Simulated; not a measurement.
# Rh: grain boundaries

The question, for Rh: the energy and extra width of a symmetric tilt boundary. The parent is relaxed first.

The COD entry's cell or inner coordinates are ideal or old and differ from later refinements, so a difference from it is no clean test against experiment.

Program: an electronic-structure code. Level of theory: DFT PBE, scalar-relativistic, plane waves, PAW. These are calculated values, not measurements.

**Measured values to compare with.**

“Strong-coupling superconductivity of SrIr2 and SrRh2: Phonon engineering of metallic Ir and Rh”, 2021, arxiv:2108.03692 quotes, for a bulk crystal of Rh: lattice constant a 3.803 Å.

The runs below are set against these values where they give the same quantity.

### Step 1. The system as given

Symmetry: Fm-3m, No. 225, cubic system. Conventional cell: a = 3.796 Å, b = 3.796 Å, c = 3.796 Å, α = 90.00°, β = 90.00°, γ = 90.00°. Rh (site symmetry m-3m) has 12 Rh at 2.68 Å as nearest neighbours.

Coordinates:

```xyz
1
Lattice="0.0000 1.8979 1.8979 1.8979 0.0000 1.8979 1.8979 1.8979 0.0000" Properties=species:S:1:pos:R:3 pbc="T T T"
Rh    0.0000    0.0000    0.0000
```

The structure comes from the Crystallography Open Database.

### Step 2. A first look at the start

The input, input.yaml:

```yaml
crystal:
  lattice:
    - [0.0, 1.89785, 1.89785]
    - [1.89785, 0.0, 1.89785]
    - [1.89785, 1.89785, 0.0]
  atoms:
    - { symbol: Rh, position: [0.0, 0.0, 0.0] }
basis:
  ecutwfc: 420
kpoints:
  mp_grid: { grid: [8, 8, 8] }
hamiltonian:
  xc: pbe
scf:
  occupations: { method: gaussian, width: 0.1 }
output:
  forces: true
  stress: true
  eigenvalues: true
```

The run is started by

```console
$ dft run input.yaml --threads 2 --pin off --max-ram 5120MiB --backend cpu --events-out ev --progress --plain --runs-dir out
```

Standard output, cut to the lines that bear on the results:

```text
[...]
SCF converged after 6 iterations
Free energy (F): -6402.852411 eV
[...]
E sigma→0 (E₀):  -6402.847682 eV
Entropy (-TS):   -0.009457 eV (-9.457 meV/atom)
Fermi energy:    22.593533 eV
[...]
--- Forces (eV/Å), atoms counted from 1 ---
  atom   1  Rh     0.00000000     0.00000000     0.00000000
[...]
--- Stress (GPa, compression-positive) ---
        8.279352       0.000000      -0.000000
       -0.000000       8.279352       0.000000
        0.000000      -0.000000       8.279352
  P = ⅓ Tr σ = 8.2794 GPa (82.794 kbar)
--- Band table (eV; the first three rows and the last of 29) ---
  k-point 0: bands = ["-56.3030", "-23.7668", "-23.7668", "-23.7668", "14.5520", "19.4668", "19.4668", "19.4668", "21.5817", "21.5817", "38.3436", "43.7199", "43.7199"]
[...]
```

Run time: 0.16 s. Hardware: 2 threads of AMD EPYC 9R45 (Zen 5), shared host; peak memory 0.31 GiB.

The probe gives pressure 8.3 GPa, largest force 0.00 eV/Å, gap on this mesh none (metal). Stress or forces are large, so a loose relaxation on a coarse mesh comes first.

### Step 3. Coarse relaxation

Edit input.yaml of step 2 so:

```diff
@@ -19 +19,6 @@
   eigenvalues: true
+relax:
+  adjacent_minimum: "off"
+  f_tol: 0.05
+  max_steps: 80
+  cell: { stress_tol: 0.5 }
```

The run is started by

```console
$ dft run input.yaml --threads 2 --pin off --max-ram 5120MiB --backend cpu --events-out ev --progress --plain --runs-dir out
```

Standard output:

```text
Warning: RAYON_NUM_THREADS=2 ignored (pool sized by the plan → 2); use --threads N
Engine: dft, x86_64-unknown-linux-gnu
Pseudopotentials: kind: paw
Pseudopotential: Rh, paw, valence charge 17, recommended cutoff 420 eV (normal), Rh.paw
Functional definition: PBE
  parameter kappa = 0.804
  parameter beta = 0.06672455060314922
  exchange = pbe_x(kappa = kappa, mu = beta*pi^2/3)
  correlation = pbe_c(beta = beta)
Crystal: 1 atoms, lattice volume = 13.671 Å³
Basis set: ecut = 420 eV, 283 PW (Γ), exchange–correlation on 36×36×36 points (8 copies of the dense FFT grid, shifted against one another)
Bands: 13, of which v1, the nominal top of the filled ones, is band 9 counted from 1 (8 counted from 0)
Symmetry: 48 space group operations
Space group: Fm-3m (ITA 225), of the structure as read, at distance tolerance 2.4e-5 Å
k-points: 29 of 512
Non-local potential: Rh, projectors of the file, l = 0: 3, l = 1: 2, l = 2: 2, l = 3: 1
PAW form: soft (Blöchl's): semilocal exchange-correlation on the pseudo side does not see the compensation charge
PAW one-centre angular grid: Rh, 590 points (default); XC on 64 Gauss nodes
Initial density: superposition of atomic densities (neutral atoms: chi_scale 0, normalization atom), corrected by the library's trained network
Initial wavefunctions: pseudopotential atomic-orbital guess
Functional: x = pbe(κ = 0.804, μ = 0.2195149727645171), c = pbe(β = 0.06672455060314922)
SCF iter   1: F=—  HF=-6402.852592 eV  |F-HF|=—  |Δ(HF+E_count)|=         —  Δρ=7.40e-3  dr2=2.42e-3  ethr=1.77e-3  ⟨swp⟩=4.9  Hψ=2056  notcnv=0
preconditioner: auto → none  [metal: Δε(μ)=0.090 eV  Ē_g=14.108 eV  σ=0.100 eV  W_gap=0.46  n_scr=0 (ndim 8)  ℏωp=30.1 eV  f_vac=0.000  D(μ)=1.88/eV (n_scr^D=26)]
SCF iter   2: F=—  HF=-6402.852407 eV  |F-HF|=—  |Δ(HF+E_count)|=   1.86e-4  Δρ=3.35e-3  dr2=3.07e-4  ethr=1.42e-5  ⟨swp⟩=2.4  Hψ=777  notcnv=0
SCF iter   3: F=—  HF=-6402.852392 eV  |F-HF|=—  |Δ(HF+E_count)|=   1.52e-5  Δρ=1.66e-3  dr2=5.45e-5  ethr=1.80e-6  ⟨swp⟩=2.7  Hψ=579  notcnv=0
SCF iter   4: F=—  HF=-6402.852408 eV  |F-HF|=—  |Δ(HF+E_count)|=   1.60e-5  Δρ=6.88e-4  dr2=9.90e-6  ethr=3.20e-7  ⟨swp⟩=1.0  Hψ=366  notcnv=0
SCF iter   5: F=—  HF=-6402.852411 eV  |F-HF|=—  |Δ(HF+E_count)|=   2.81e-6  Δρ=1.37e-4  dr2=4.22e-7  ethr=5.83e-8  ⟨swp⟩=1.9  Hψ=598  notcnv=0
SCF iter   6: F=-6402.852411 eV  HF=-6402.852411 eV  |F-HF|=3.23e-10  |Δ(HF+E_count)|=   1.17e-7  Δρ=1.35e-5  dr2=4.06e-9  ethr=5.88e-10  ⟨swp⟩=5.4  Hψ=1734  notcnv=0
SCF 1 converged in 6 iterations: F = -6402.852411 eV  dr2 = 4.06e-9
relax step   1: F+E_penalty+E_count = -6402.85241074 eV  Δ(F+E_penalty+E_count) = +0.000e0 eV  max|allowed force component| = 0.000e0 eV/Å  Δτ_max = 0.0000 Å  P = +8.279 GPa  Ω = 13.671 Å³  (6 SCF iters, dr2 threshold 1.00e-7 eV, accepted)
Crystal: 1 atoms, lattice volume = 14.408 Å³
Initial density: handed on by an earlier stage of this run
Initial wavefunctions: those handed on with the density
iter 1 solved again at ethr=1.69e-5 eV; its pass at ethr=3.10e-3 eV (dr2=2.87e-3 eV) is discarded
SCF iter   1: F=—  HF=-6402.857566 eV  |F-HF|=—  |Δ(HF+E_count)|=         —  Δρ=5.00e-3  dr2=3.13e-3  ethr=1.69e-5  ⟨swp⟩=1.1  Hψ=2629  notcnv=0
preconditioner: auto → none  [metal: Δε(μ)=0.083 eV  Ē_g=13.545 eV  σ=0.100 eV  W_gap=0.43  n_scr=0 (ndim 8)  ℏωp=29.3 eV  f_vac=0.000  D(μ)=2.16/eV (n_scr^D=26)]
SCF iter   2: F=—  HF=-6402.856953 eV  |F-HF|=—  |Δ(HF+E_count)|=   6.13e-4  Δρ=2.46e-3  dr2=3.72e-4  ethr=1.69e-5  ⟨swp⟩=2.4  Hψ=555  notcnv=0
SCF iter   3: F=—  HF=-6402.856888 eV  |F-HF|=—  |Δ(HF+E_count)|=   6.46e-5  Δρ=1.04e-3  dr2=4.97e-5  ethr=2.19e-6  ⟨swp⟩=2.8  Hψ=578  notcnv=0
SCF iter   4: F=—  HF=-6402.856902 eV  |F-HF|=—  |Δ(HF+E_count)|=   1.39e-5  Δρ=1.02e-4  dr2=3.89e-7  ethr=2.92e-7  ⟨swp⟩=1.0  Hψ=377  notcnv=0
SCF iter   5: F=-6402.856903 eV  HF=-6402.856903 eV  |F-HF|=1.27e-11  |Δ(HF+E_count)|=   4.31e-7  Δρ=1.06e-5  dr2=2.56e-9  ethr=5.88e-10  ⟨swp⟩=4.9  Hψ=1677  notcnv=0
SCF 2 converged in 5 iterations: F = -6402.856903 eV  dr2 = 2.56e-9
relax step   2: F+E_penalty+E_count = -6402.85690278 eV  Δ(F+E_penalty+E_count) = -4.492e-3 eV  max|allowed force component| = 0.000e0 eV/Å  Δτ_max = 0.0000 Å  P = -5.366 GPa  Ω = 14.408 Å³  energy of the carried Pulay correction = -5.356e-4 eV  (5 SCF iters, dr2 threshold 1.00e-7 eV, accepted)
Crystal: 1 atoms, lattice volume = 14.109 Å³
iter 1 solved again at ethr=3.38e-6 eV; its pass at ethr=3.10e-3 eV (dr2=5.75e-4 eV) is discarded
SCF iter   1: F=—  HF=-6402.862662 eV  |F-HF|=—  |Δ(HF+E_count)|=         —  Δρ=2.04e-3  dr2=5.09e-4  ethr=3.38e-6  ⟨swp⟩=1.1  Hψ=2533  notcnv=0
preconditioner: auto → none  [metal: Δε(μ)=0.085 eV  Ē_g=13.750 eV  σ=0.100 eV  W_gap=0.44  n_scr=0 (ndim 8)  ℏωp=29.7 eV  f_vac=0.000  D(μ)=2.03/eV (n_scr^D=26)]
SCF iter   2: F=—  HF=-6402.862555 eV  |F-HF|=—  |Δ(HF+E_count)|=   1.07e-4  Δρ=9.72e-4  dr2=5.58e-5  ethr=3.00e-6  ⟨swp⟩=2.1  Hψ=515  notcnv=0
SCF iter   3: F=—  HF=-6402.862546 eV  |F-HF|=—  |Δ(HF+E_count)|=   9.05e-6  Δρ=4.12e-4  dr2=7.45e-6  ethr=3.28e-7  ⟨swp⟩=2.8  Hψ=586  notcnv=0
SCF iter   4: F=-6402.862548 eV  HF=-6402.862548 eV  |F-HF|=4.09e-8  |Δ(HF+E_count)|=   1.74e-6  Δρ=3.89e-5  dr2=5.01e-8  ethr=5.88e-10  ⟨swp⟩=3.2  Hψ=1374  notcnv=0
SCF 3 converged in 4 iterations: F = -6402.862548 eV  dr2 = 5.01e-8
relax step   3: F+E_penalty+E_count = -6402.86254759 eV  Δ(F+E_penalty+E_count) = -5.645e-3 eV  max|allowed force component| = 0.000e0 eV/Å  Δτ_max = 0.0000 Å  P = -0.348 GPa  Ω = 14.109 Å³  energy of the carried Pulay correction = -3.217e-4 eV  (4 SCF iters, dr2 threshold 1.00e-7 eV, accepted)
Basis set: ecut = 420 eV, 283 PW (Γ), exchange–correlation on 40×40×40 points (8 copies of the dense FFT grid, shifted against one another)
Initial wavefunctions: pseudopotential atomic-orbital guess (no wavefunctions were taken with the density)
iter 1 solved again at ethr=7.48e-8 eV; its pass at ethr=3.10e-3 eV (dr2=1.27e-5 eV) is discarded
SCF iter   1: F=—  HF=-6402.862811 eV  |F-HF|=—  |Δ(HF+E_count)|=         —  Δρ=4.92e-4  dr2=8.67e-7  ethr=7.48e-8  ⟨swp⟩=3.0  Hψ=3037  notcnv=0
preconditioner: auto → none  [metal: Δε(μ)=0.086 eV  Ē_g=13.755 eV  σ=0.100 eV  W_gap=0.44  n_scr=0 (ndim 8)  ℏωp=29.7 eV  f_vac=0.000  D(μ)=2.04/eV (n_scr^D=26)]
SCF iter   2: F=—  HF=-6402.862864 eV  |F-HF|=—  |Δ(HF+E_count)|=   5.30e-5  Δρ=2.46e-4  dr2=2.14e-7  ethr=5.10e-9  ⟨swp⟩=1.1  Hψ=403  notcnv=0
SCF iter   3: F=—  HF=-6402.862881 eV  |F-HF|=—  |Δ(HF+E_count)|=   1.73e-5  Δρ=1.87e-5  dr2=3.57e-8  ethr=1.26e-9  ⟨swp⟩=2.3  Hψ=487  notcnv=0
SCF iter   4: F=-6402.862881 eV  HF=-6402.862881 eV  |F-HF|=1.02e-10  |Δ(HF+E_count)|=   1.01e-8  Δρ=2.30e-6  dr2=1.96e-10  ethr=5.88e-12  ⟨swp⟩=3.1  Hψ=1520  notcnv=0
SCF 4 converged in 4 iterations: F = -6402.862881 eV  dr2 = 1.96e-10
relax step   4: F+E_penalty+E_count = -6402.86288115 eV  Δ(F+E_penalty+E_count) = -3.336e-4 eV  max|allowed force component| = 0.000e0 eV/Å  Δτ_max = 0.0000 Å  P = -0.357 GPa  Ω = 14.109 Å³  stress off target by 3.57e-1 GPa  SCF on the basis re-selected at this cell (its energy is not comparable with the rows above)  (4 SCF iters)
basis re-selected at this cell: Δ(F+E_penalty+E_count) = -3.336e-4 eV, ΔP = -0.010 GPa vs the last step (what re-selecting the basis moved, of the pressure what is left beyond the Pulay correction that the steps carried, after the strain that the cell walked since its last selection, with what the two solves' SCF thresholds leave and, on support functions, any second-order correction that the steps lacked; it is no measure of the basis error at this ecutwfc). The dense FFT grid was sized anew with the basis: this SCF ran on 20×20×20 points, the steps before it on 18×18×18, so part of this shift can come from that change (see relax.cell in the input reference). This SCF's stress stands 3.57e-1 GPa from its target on what of the cell is left free (relax.cell.stress_tol is 5.00e-1 GPa) and its largest allowed force component is 0.00e0 eV/Å (relax.f_tol is 5.00e-2 eV/Å): within both
SCF converged after 4 iterations
Free energy (F): -6402.862881 eV
Harris-Foulkes:  -6402.862881 eV  (|F-HF|=1.02e-10)
Internal energy: -6402.852702 eV  (E = F + TS)
E sigma→0 (E₀):  -6402.857791 eV
Entropy (-TS):   -0.010180 eV (-10.180 meV/atom)
Fermi energy:    21.694774 eV
--- Per-component energies (eV) ---
  E_band       = -95.573220
  E_kinetic    = 572.886088
  E_local      = -1595.708717  (includes V_loc(G=0)·N_el)
  E_nonlocal   = 354.745492
  E_hartree    = 560.994301
  E_xc         = -221.711710
  E_vxc        = -278.312104  (∫ρ·V_xc dr)
  E_paw        = -3586.960970  (= ΣΔE_a)
  E_vpaw       = -271.173111  (= ΣTr[D̂ρ^β])
  E_aug_tail   = 0.000842  (compensation charges beyond the density's cutoff)
  E_ewald      = -2487.098027
  E_smearing   = -0.010180  (= −TS)
  E_closure    = 0.000000  (closes the sum)
  Σ components = -6402.862881   (vs F -6402.862881, Δ=0.00e0)
--- Forces (eV/Å), atoms counted from 1 ---
  atom   1  Rh    -0.00000000     0.00000000    -0.00000000
  max |Σ_I F_I| component: 5.75e-32 eV/Å
--- Stress (GPa, compression-positive) ---
       -0.357494      -0.000000      -0.000000
       -0.000000      -0.357494      -0.000000
       -0.000000      -0.000000      -0.357494
  P = ⅓ Tr σ = -0.3575 GPa (-3.575 kbar)
--- Band table (eV; the first three rows and the last of 29) ---
  k-point 0: bands = ["-57.1066", "-24.6095", "-24.6095", "-24.6095", "13.8860", "18.7179", "18.7179", "18.7179", "20.7297", "20.7297", "37.4761", "42.6866", "42.6866"]
  k-point 1: bands = ["-57.0919", "-24.7106", "-24.6233", "-24.6233", "14.4751", "18.4942", "18.9258", "18.9258", "20.6362", "20.6362", "38.2353", "40.2591", "43.5315"]
  k-point 2: bands = ["-57.0562", "-24.9508", "-24.6565", "-24.6565", "15.6583", "18.5858", "19.0686", "19.0686", "20.8904", "20.8904", "36.5130", "38.9534", "45.5113"]
  k-point 28: bands = ["-56.9721", "-25.0519", "-25.0519", "-24.8636", "16.8526", "18.0149", "18.0149", "20.5335", "22.6294", "31.1000", "31.1000", "32.6557", "34.0791"]
--- Relaxed structure (3 steps of the walk, 3 accepted, 1 SCFs on fresh bases) ---
  F+E_penalty+E_count = -6402.86288115 eV   max|allowed force component| = 0.000e0 eV/Å   (the final SCF, on the basis selected at the relaxed cell)
  cell:  # Å, volume = 14.1091 Å³
    - [-3.7896829494660945e-34, 1.9178870367472258, 1.9178870367472258]
    - [1.9178870367472258, -5.6049092361851485e-34, 1.9178870367472258]
    - [1.9178870367472258, 1.9178870367472258, 1.5604576850742742e-34]
  atoms:
    - { symbol: Rh, position: [0.0, 0.0, 0.0] }
```

It took 0.5 s on 2 threads of AMD EPYC 9R45 (Zen 5), shared host; peak memory 0.34 GiB.

Relaxation path:

```
step  E - E(step 1) (eV/cell)  largest force component (eV/Å)  pressure (GPa)  volume (Å³)
   1                   0.0000                          0.0000            8.28        13.67
   2                  -0.0045                          0.0000           -5.37        14.41
   3                  -0.0101                          0.0000           -0.35        14.11
   4                  -0.0105                          0.0000           -0.36        14.11
```

Step 1 is the start. Step 4 repeats the geometry before it on a plane-wave basis chosen anew for that cell, so its energy need not be comparable with the rows above.

Lengths and angles in the start's conventional setting:

|  | before | after | change |
| --- | --- | --- | --- |
| a (Å) | 3.796 | 3.836 | +1.1 % |
| b (Å) | 3.796 | 3.836 | +1.1 % |
| c (Å) | 3.796 | 3.836 | +1.1 % |
| volume (Å³/atom) | 13.67 | 14.11 | +3.2 % |
| shortest distance (Å) | 2.684 | 2.712 | +1.1 % |
| space group (0.01 Å) | Fm-3m | Fm-3m | same |

The run keeps the 48 symmetry operations of the start, so it could not have lowered the symmetry.

(Part 1 of 4 ends here.)
